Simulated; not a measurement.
# CdAu: further runs on the relaxed cell

This session takes CdAu and sets out to compute bands, density of states and charges and compare with the cell as listed.

Method: DFT r2SCAN, scalar-relativistic, plane waves, PAW.

1 further run of the same task is left out (set aside as unsound or not needed).

## Step 1: Starting point

Symmetry: Pmma, No. 51, orthorhombic system. Conventional cell: a = 4.760 Å, b = 3.241 Å, c = 4.878 Å, α = 90.00°, β = 90.00°, γ = 90.00°. Cd (site symmetry mm2) is surrounded by 8 Au at 2.91 to 2.95 Å and 4 Cd at 3.11 to 3.24 Å. Around Au (site symmetry mm2) lie 8 Cd at 2.91 to 2.95 Å and 4 Au at 3.08 to 3.24 Å.

Structure file:

```
Cd Au
1.0
     4.76037    0.00000    0.00000
     0.00000    3.24107    0.00000
     0.00000    0.00000    4.87783
Cd Au
2 2
Direct
  0.25000 0.00000 0.29441
  0.75000 0.00000 0.70559
  0.25000 0.50000 0.79983
  0.75000 0.50000 0.20017
```

This cell was relaxed beforehand with the same method: volume 18.81 Å³/atom, gap on the mesh none (metal).

## Step 2: Electronic structure at the relaxed geometry

Input file input.yaml:

```yaml
crystal:
  lattice:
    - [4.7603658854, 0.0, 0.0]
    - [0.0, 3.2410730962, 0.0]
    - [0.0, 0.0, 4.8778295215]
  atoms:
    - { symbol: Cd, position: [0.25, 0.0, 0.2944107852] }
    - { symbol: Cd, position: [0.75, 0.0, 0.7055892148] }
    - { symbol: Au, position: [0.25, 0.5, 0.7998338241] }
    - { symbol: Au, position: [0.75, 0.5, 0.2001661759] }
basis:
  ecutwfc: 500
kpoints:
  mp_grid: { grid: [10, 14, 10] }
  band_path:
    path:
      - [[0.0, 0.0, 0.0], [0.5, 0.0, 0.0], [0.5, 0.5, 0.0], [0.0, 0.5, 0.0], [0.0, 0.0, 0.0], [0.0, 0.0, 0.5], [0.5, 0.0, 0.5], [0.5, 0.5, 0.5], [0.0, 0.5, 0.5], [0.0, 0.0, 0.5]]
      - [[0.5, 0.0, 0.0], [0.5, 0.0, 0.5]]
      - [[0.0, 0.5, 0.0], [0.0, 0.5, 0.5]]
      - [[0.5, 0.5, 0.0], [0.5, 0.5, 0.5]]
    npoints: 14
hamiltonian:
  xc: r2scan
scf:
  occupations: { method: gaussian, width: 0.1 }
  n_extra_bands: 10
output:
  forces: true
  stress: true
  eigenvalues: true
  populations: true
  dos: { projected: true, de: 0.02, nscf_kmesh: { grid: [15, 21, 15] } }
  bader: true
  write_density: true
  write_potential: true
  elf: true
  volumetric_format: npy
```

Started as:

```console
> dft run input.yaml --threads 1 --pin off --max-ram 2560MiB --backend cpu --events-out ev --progress --plain --runs-dir out
```

Standard output:

```text
Warning: RAYON_NUM_THREADS=1 ignored (pool sized by the plan → 1); use --threads N
scf.n_extra_bands = 10 over 39 filled bands (N_el = 78.0): the run solves 49 bands
Engine: dft, aarch64-unknown-linux-gnu
Pseudopotentials: kind: paw
Pseudopotential: Cd, paw, valence charge 20, recommended cutoff 500 eV (meta_gga), Cd.paw
Pseudopotential: Au, paw, valence charge 19, recommended cutoff 500 eV (meta_gga), Au.paw
Functional definition: r2SCAN
  parameter k0 = 0.174
  parameter k1 = 0.065
  parameter a1 = 4.9479
  exchange = r2scan_x(k0 = k0, k1 = k1, a1 = a1)
  correlation = r2scan_c
Crystal: 4 atoms, lattice volume = 75.259 Å³
Basis set: ecut = 500 eV, 1931 PW (Γ), exchange–correlation on 144×96×144 points (64 copies of the dense FFT grid, shifted against one another)
Bands: 49, of which v1, the nominal top of the filled ones, is band 39 counted from 1 (38 counted from 0)
Symmetry: 8 space group operations
Space group: Pmma (ITA 51), of the structure as read, at distance tolerance 4.2e-5 Å
k-points: 288 of 1400
Non-local potential: Cd, projectors of the file, l = 0: 3, l = 1: 2, l = 2: 2, l = 3: 1
Non-local potential: Au, projectors of the file, l = 0: 3, l = 1: 2, l = 2: 2, l = 3: 1
PAW form: soft (Blöchl's): semilocal exchange-correlation on the pseudo side does not see the compensation charge
PAW frozen core: Cd, regenerated for the run's functional (the file was generated under x = pbe(κ = 0.804, μ = 0.2195149727645171), c = pbe(β = 0.06672455060314922))
PAW frozen core: Au, regenerated for the run's functional (the file was generated under x = pbe(κ = 0.804, μ = 0.2195149727645171), c = pbe(β = 0.06672455060314922))
PAW one-centre angular grid: Cd, 590 points (default); XC on 160 Gauss nodes
PAW one-centre angular grid: Au, 590 points (default); XC on 160 Gauss nodes
Initial density: superposition of atomic densities (neutral atoms: chi_scale 0, normalization atom), corrected by the library's trained network
Initial wavefunctions: pseudopotential atomic-orbital guess
Functional: x = r2scan, c = r2scan; τ floored in thin density (d = 2e-4 eV/Å³)
SCF iter   1: F=—  HF=-42864.241888 eV  |F-HF|=—  |Δ(HF+E_count)|=         —  Δρ=1.18e-2  dr2=1.25e-1  dr2_τ=3.34e-2  ethr=1.77e-3  ⟨swp⟩=5.9  Hψ=48500  notcnv=0  defer=441
preconditioner: auto → Kerker (q_TF=auto, 2.745 Å⁻¹)  [metal: Δε(μ)=0.023 eV  Ē_g=13.885 eV  σ=0.100 eV  W_gap=0.13  n_scr=30 (ndim 8)  ℏωp=29.0 eV  f_vac=0.000  D(μ)=0.84/eV (n_scr^D=4)]
SCF iter   2: F=—  HF=-42864.228387 eV  |F-HF|=—  |Δ(HF+E_count)|=   1.35e-2  Δρ=5.20e-3  dr2=2.21e-2  dr2_τ=3.02e-3  ethr=1.61e-4  ⟨swp⟩=2.0  Hψ=18467  notcnv=0  defer=745
SCF iter   3: F=—  HF=-42864.228384 eV  |F-HF|=—  |Δ(HF+E_count)|=   3.20e-6  Δρ=1.88e-3  dr2=2.36e-3  dr2_τ=1.47e-4  ethr=2.84e-5  ⟨swp⟩=2.0  Hψ=16073  notcnv=0  defer=745
SCF iter   4: F=—  HF=-42864.229202 eV  |F-HF|=—  |Δ(HF+E_count)|=   8.18e-4  Δρ=4.88e-4  dr2=1.32e-4  dr2_τ=1.20e-5  ethr=3.02e-6  ⟨swp⟩=2.0  Hψ=24133  notcnv=0  defer=745
SCF iter   5: F=—  HF=-42864.229335 eV  |F-HF|=—  |Δ(HF+E_count)|=   1.34e-4  Δρ=1.42e-4  dr2=2.40e-5  dr2_τ=9.32e-7  ethr=1.69e-7  ⟨swp⟩=2.0  Hψ=19541  notcnv=0  defer=745
SCF iter   6: F=—  HF=-42864.229341 eV  |F-HF|=—  |Δ(HF+E_count)|=   5.69e-6  Δρ=5.19e-5  dr2=1.25e-6  dr2_τ=8.04e-8  ethr=3.08e-8  ⟨swp⟩=2.0  Hψ=19559  notcnv=0  defer=745
SCF iter   7: F=—  HF=-42864.229342 eV  |F-HF|=—  |Δ(HF+E_count)|=   9.52e-7  Δρ=2.16e-5  dr2=4.28e-7  dr2_τ=2.34e-8  ethr=1.60e-9  ⟨swp⟩=2.0  Hψ=23027  notcnv=0  defer=745
SCF iter   8: F=-42864.229342 eV  HF=-42864.229342 eV  |F-HF|=6.21e-9  |Δ(HF+E_count)|=   2.18e-8  Δρ=4.35e-6  dr2=2.00e-8  dr2_τ=4.89e-10  ethr=1.28e-10  ⟨swp⟩=11.8  Hψ=104668  notcnv=0
SCF 1 converged in 8 iterations: F = -42864.229342 eV  dr2 = 2.00e-8
NSCF: frozen V_eff on 172 k-points
NSCF: frozen V_eff on 704 k-points
SCF converged after 8 iterations
Free energy (F): -42864.229342 eV
Harris-Foulkes:  -42864.229342 eV  (|F-HF|=6.21e-9)
Internal energy: -42864.224982 eV  (E = F + TS)
E sigma→0 (E₀):  -42864.227162 eV
Entropy (-TS):   -0.004360 eV (-1.090 meV/atom)
Fermi energy:    17.777285 eV
--- Per-component energies (eV) ---
  E_band       = -1274.598183
  E_kinetic    = 2222.509240
  E_local      = -9111.573011  (includes V_loc(G=0)·N_el)
  E_nonlocal   = 216.621447
  E_hartree    = 4149.417789
  E_xc         = -774.967662
  E_vxc        = -1108.945193  (∫ρ·V_xc dr)
  E_paw        = -27671.856372  (= ΣΔE_a)
  E_vpaw       = -1869.173610  (= ΣTr[D̂ρ^β])
  E_aug_tail   = 0.001507  (compensation charges beyond the density's cutoff)
  E_vtau       = 77.123417  (kinetic-family band-sum trace: ∫τ·v_τ [+ j·A + Jᵃ·Aᵃ] dr)
  E_ewald      = -11892.895731
  E_core_change = -1.482189  (= ΣΔE_core)
  E_smearing   = -0.004360  (= −TS)
  E_closure    = 0.000000  (closes the sum)
  Σ components = -42864.229342   (vs F -42864.229342, Δ=0.00e0)
--- Forces (eV/Å), atoms counted from 1 ---
  atom   1  Cd     0.00000000     0.00000000     0.00013061
  atom   2  Cd    -0.00000000     0.00000000    -0.00013061
  atom   3  Au     0.00000000     0.00000000     0.00015686
  atom   4  Au    -0.00000000     0.00000000    -0.00015686
  max |Σ_I F_I| component: 2.71e-20 eV/Å
--- Stress (GPa, compression-positive) ---
        0.005003       0.000000       0.000000
        0.000000       0.036722       0.000000
        0.000000       0.000000      -0.001049
  P = ⅓ Tr σ = 0.0136 GPa (0.136 kbar)
--- Band table (eV; the first three rows and the last of 288) ---
  k-point 0: bands = ["-90.2572", "-90.2555", "-88.0964", "-88.0953", "-48.2486", "-48.2439", "-48.2386", "-48.2368", "-48.2363", "-48.2353", "-41.1358", "-41.1314", "-41.1092", "-41.1023", "-41.0810", "-41.0765", "7.7322", "7.8260", "7.8898", "7.9694", "8.0889", "8.3335", "8.3664", "8.5785", "8.6094", "8.6472", "8.9117", "11.4543", "12.3987", "12.4501", "12.6970", "13.5903", "13.6339", "13.6899", "13.9272", "13.9958", "14.0872", "16.1882", "16.2995", "17.6372", "19.8545", "22.7830", "23.0296", "23.7894", "25.6592", "28.8826", "29.9763", "30.2050", "30.2515"]
  k-point 1: bands = ["-90.2572", "-90.2555", "-88.0964", "-88.0953", "-48.2485", "-48.2438", "-48.2386", "-48.2368", "-48.2364", "-48.2353", "-41.1357", "-41.1313", "-41.1094", "-41.1024", "-41.0810", "-41.0765", "7.7549", "7.8387", "7.9097", "8.0423", "8.0968", "8.3400", "8.3833", "8.5770", "8.6165", "8.6411", "8.8894", "11.4586", "12.3906", "12.4580", "12.6625", "13.5195", "13.6308", "13.6608", "13.8843", "13.9558", "13.9968", "15.4965", "16.4128", "18.3834", "20.1094", "22.3148", "22.7878", "23.9351", "26.3356", "29.1502", "29.9418", "30.1581", "30.3448"]
  k-point 2: bands = ["-90.2571", "-90.2555", "-88.0964", "-88.0953", "-48.2483", "-48.2436", "-48.2385", "-48.2369", "-48.2365", "-48.2355", "-41.1354", "-41.1309", "-41.1100", "-41.1027", "-41.0810", "-41.0765", "7.8170", "7.8746", "7.9667", "8.0950", "8.2563", "8.3582", "8.4299", "8.5985", "8.6240", "8.6339", "8.8259", "11.4474", "12.3646", "12.4825", "12.5557", "13.2958", "13.5843", "13.6230", "13.6786", "13.7738", "13.9994", "14.4831", "16.9666", "19.0126", "21.1066", "21.5481", "22.1665", "24.3553", "27.7352", "29.7227", "29.8492", "29.8521", "30.6225"]
  k-point 287: bands = ["-90.2557", "-90.2557", "-88.0953", "-88.0953", "-48.2499", "-48.2499", "-48.2462", "-48.2462", "-48.2338", "-48.2338", "-41.1334", "-41.1334", "-41.1081", "-41.1081", "-41.1016", "-41.1016", "7.6986", "7.6986", "8.1207", "8.1207", "8.2421", "8.2421", "8.2822", "8.2822", "8.9845", "8.9845", "11.5900", "11.5900", "12.8046", "12.8046", "13.5301", "13.5301", "13.6345", "13.6345", "14.3405", "14.3405", "16.3453", "16.3453", "16.5315", "16.5315", "18.3329", "18.3329", "20.2815", "20.2815", "29.2053", "29.2053", "29.7014", "29.7014", "29.8210"]
--- Löwdin populations: 4 sites ---
  site symbol       q [e]
     0     Cd     19.1810
     1     Cd     19.1810
     2     Au     19.2180
     3     Au     19.2180
  spilling = 0.015412 (of n_electrons = 78.000000)
--- Bader charges: 4 sites ---
  site symbol  charge [e]  shift [e]
     0     Cd      0.5500     0.0000
     1     Cd      0.5500     0.0000
     2     Au     -0.5500     0.0000
     3     Au     -0.5500     0.0000
  estimated error of the sums over rays = 5.3e-4 e
```

Run time: 6.2 min. Hardware: 1 thread of Arm Neoverse V1, shared host; peak memory 2 GiB.

Per atom:

| atom | Löwdin electrons | Bader charge (e) | Bader volume (Å³) |
| --- | --- | --- | --- |
| Cd1 | 19.18 | +0.55 | 16.2 |
| Cd2 | 19.18 | +0.55 | 16.2 |
| Au3 | 19.22 | -0.55 | 21.4 |
| Au4 | 19.22 | -0.55 | 21.4 |

The Löwdin counts miss 1.20 of the 78 electrons, which the atomic orbitals do not span, so they are no charges.

bands.tsv at the labelled points (eV, zero at the Fermi level; the bands nearest the Fermi level):

```
point  band 36  band 37  band 38  band 39  band 40  band 41  band 42  band 43
    Γ    -3.78    -3.69    -1.59    -1.48    -0.14     2.08     5.01     5.25
    X    -4.34    -3.90    -3.90     0.48     0.48     2.50     2.50     9.12
    S    -3.74    -1.64    -1.64    -1.19    -1.19     4.82     4.82     5.28
    Y    -3.50    -3.28    -2.41     2.04     2.73     3.88     3.96     4.21
    Γ    -3.78    -3.69    -1.59    -1.48    -0.14     2.08     5.01     5.25
    Z    -4.28    -4.17    -3.77     1.36     1.81     2.02     2.19     8.52
    U    -4.66    -3.96    -3.96    -2.95    -2.95    10.21    10.21    10.49
    R    -3.44    -1.43    -1.43    -1.25    -1.25     0.56     0.56     2.50
    T    -3.90    -1.81    -1.63    -1.56    -0.92     4.66     5.12     5.45
    Z    -4.28    -4.17    -3.77     1.36     1.81     2.02     2.19     8.52
    X    -4.34    -3.90    -3.90     0.48     0.48     2.50     2.50     9.12
    U    -4.66    -3.96    -3.96    -2.95    -2.95    10.21    10.21    10.49
    Y    -3.50    -3.28    -2.41     2.04     2.73     3.88     3.96     4.21
    T    -3.90    -1.81    -1.63    -1.56    -0.92     4.66     5.12     5.45
    S    -3.74    -1.64    -1.64    -1.19    -1.19     4.82     4.82     5.28
    R    -3.44    -1.43    -1.43    -1.25    -1.25     0.56     0.56     2.50
```

Counts of states by energy window (eV from the Fermi level), total and by projection:

```
from  to  total  Cd 5s  Au 6s  Au 5d
  -8  -7   0.71   0.27   0.30   0.08
  -7  -6   2.47   0.56   0.39   1.34
  -6  -5   6.62   0.18   0.30   5.81
  -5  -4   8.58   0.15   0.14   7.94
  -4  -3   3.71   0.19   0.20   3.16
  -3  -2   1.10   0.18   0.36   0.40
  -2  -1   1.14   0.24   0.34   0.23
  -1   0   1.11   0.25   0.26   0.13
   0   1   1.00   0.21   0.24   0.08
   1   2   1.10   0.26   0.27   0.06
   2   3   1.30   0.39   0.24   0.06
   3   4   1.50   0.31   0.17   0.05
   4   5   1.47   0.16   0.09   0.03
   5   6   1.64   0.08   0.05   0.02
```

A further 53 or so states lie below the table's range.

Density in a lattice plane of the grid's cell (edges 3.24 and 4.88 Å, at 0.250 of the third edge), which holds Cd and Au.

Ten even steps from ' ' (0.12 e/Å³) to '@' (25.38 e/Å³):
```
              ......            
          ....::::::....        
          ..--======--..        
          ::--++++++--::        
          ..--======--..        
          ....::::::....        
              ......            
                                
                                
                                
                                
--::..                      ..::
##**--..                  ..--**
@@%%++::                  ::++%%
%%##==..                  ..==##
==--::                      ::--
....                          ..
                                
                                
                                
```
Columns run along the first of these edges and rows up along the second, over one cell in 16 and 20 even steps from the bottom left corner. Atoms in the plane (fractional): Cd at (0.00, 0.29), Au at (0.50, 0.80).

ELF in the same plane.

Ten even steps from '0' (0.15) to '9' (0.91):
```
0011233444332110
0012345555543210
0012455676554210
0012456787654210
0012355676553210
0011345555543110
0011233444332110
0001112222211100
0000011111110000
1000000111000000
3321000000000123
5543100000001345
8754200000002457
9964210000012469
9864200000002468
6543100000001345
3321000000000123
1100000111000001
0000011111110000
0001122222221100
```
Columns run along the first of these edges and rows up along the second, over one cell in 16 and 20 even steps from the bottom left corner. Atoms in the plane (fractional): Cd at (0.00, 0.29), Au at (0.50, 0.80).

Both are smooth fields of the valence electrons: close to the nuclei they are not physical.

## Step 3: Back to the database's cell

Input file input.yaml:

```yaml
crystal:
  lattice:
    - [4.7645, 0.0, 0.0]
    - [0.0, 3.154, 0.0]
    - [0.0, 0.0, 4.8644]
  atoms:
    - { symbol: Cd, position: [0.25, 0.0, 0.312] }
    - { symbol: Cd, position: [0.75, 0.0, 0.688] }
    - { symbol: Au, position: [0.25, 0.5, 0.812] }
    - { symbol: Au, position: [0.75, 0.5, 0.188] }
basis:
  ecutwfc: 500
kpoints:
  mp_grid: { grid: [10, 14, 10] }
hamiltonian:
  xc: r2scan
scf:
  occupations: { method: gaussian, width: 0.1 }
output:
  forces: true
  stress: true
  eigenvalues: true
  populations: true
```

Started as:

```console
> dft run input.yaml --threads 1 --pin off --max-ram 2560MiB --backend cpu --events-out ev --progress --plain --runs-dir out
```

Standard output (excerpt; [...] marks lines left out):

```text
Warning: RAYON_NUM_THREADS=1 ignored (pool sized by the plan → 1); use --threads N
[...]
[... 4 set-up lines as earlier in the session ...]
[...]
Crystal: 4 atoms, lattice volume = 73.098 Å³
Basis set: ecut = 500 eV, 1883 PW (Γ), exchange–correlation on 144×96×144 points (64 copies of the dense FFT grid, shifted against one another)
Bands: 47, of which v1, the nominal top of the filled ones, is band 39 counted from 1 (38 counted from 0)
[... 2 set-up lines as earlier in the session ...]
k-points: 288 of 1400
[...]
SCF converged after 8 iterations
Free energy (F): -42864.194102 eV
[...]
E sigma→0 (E₀):  -42864.191086 eV
Entropy (-TS):   -0.006032 eV (-1.508 meV/atom)
Fermi energy:    18.495279 eV
[...]
--- Forces (eV/Å), atoms counted from 1 ---
  atom   1  Cd     0.00000000     0.00000000    -0.23221985
  atom   2  Cd     0.00000000     0.00000000     0.23221985
  atom   3  Au     0.00000000     0.00000000     0.05167516
  atom   4  Au     0.00000000     0.00000000    -0.05167516
[...]
--- Stress (GPa, compression-positive) ---
        2.791638       0.000000       0.000000
        0.000000       2.843551       0.000000
        0.000000       0.000000       3.785013
  P = ⅓ Tr σ = 3.1401 GPa (31.401 kbar)
--- Band table (eV; the first three rows and the last of 288) ---
[...]
--- Löwdin populations: 4 sites ---
  site symbol       q [e]
     0     Cd     19.1815
     1     Cd     19.1815
     2     Au     19.2022
     3     Au     19.2022
  spilling = 0.015803 (of n_electrons = 78.000000)
```

It took 2.4 min on 1 thread of Arm Neoverse V1, shared host; peak memory 1.1 GiB.

Site by site:

| atom | Löwdin electrons |
| --- | --- |
| Cd1 | 19.18 |
| Cd2 | 19.18 |
| Au3 | 19.20 |
| Au4 | 19.20 |

The Löwdin counts miss 1.23 of the 78 electrons, which the atomic orbitals do not span, so they are no charges.

## Step 4: What came out

| quantity | value |
| --- | --- |
| gap | none (metal) |
| states at the Fermi level | 1.04 per eV per cell |
| Bader charges | Cd +0.55, Au -0.55 e |
| listed cell | 9.0 meV/atom above the relaxed cell, 3.1 GPa, gap none (metal) |

In words: There is no gap at this level. Bader charges go up to 0.6 e. The listed cell costs 9.0 meV/atom and carries a pressure of 3.1 GPa at this level. Spin-orbit coupling is left out, which matters for the bands of Au.
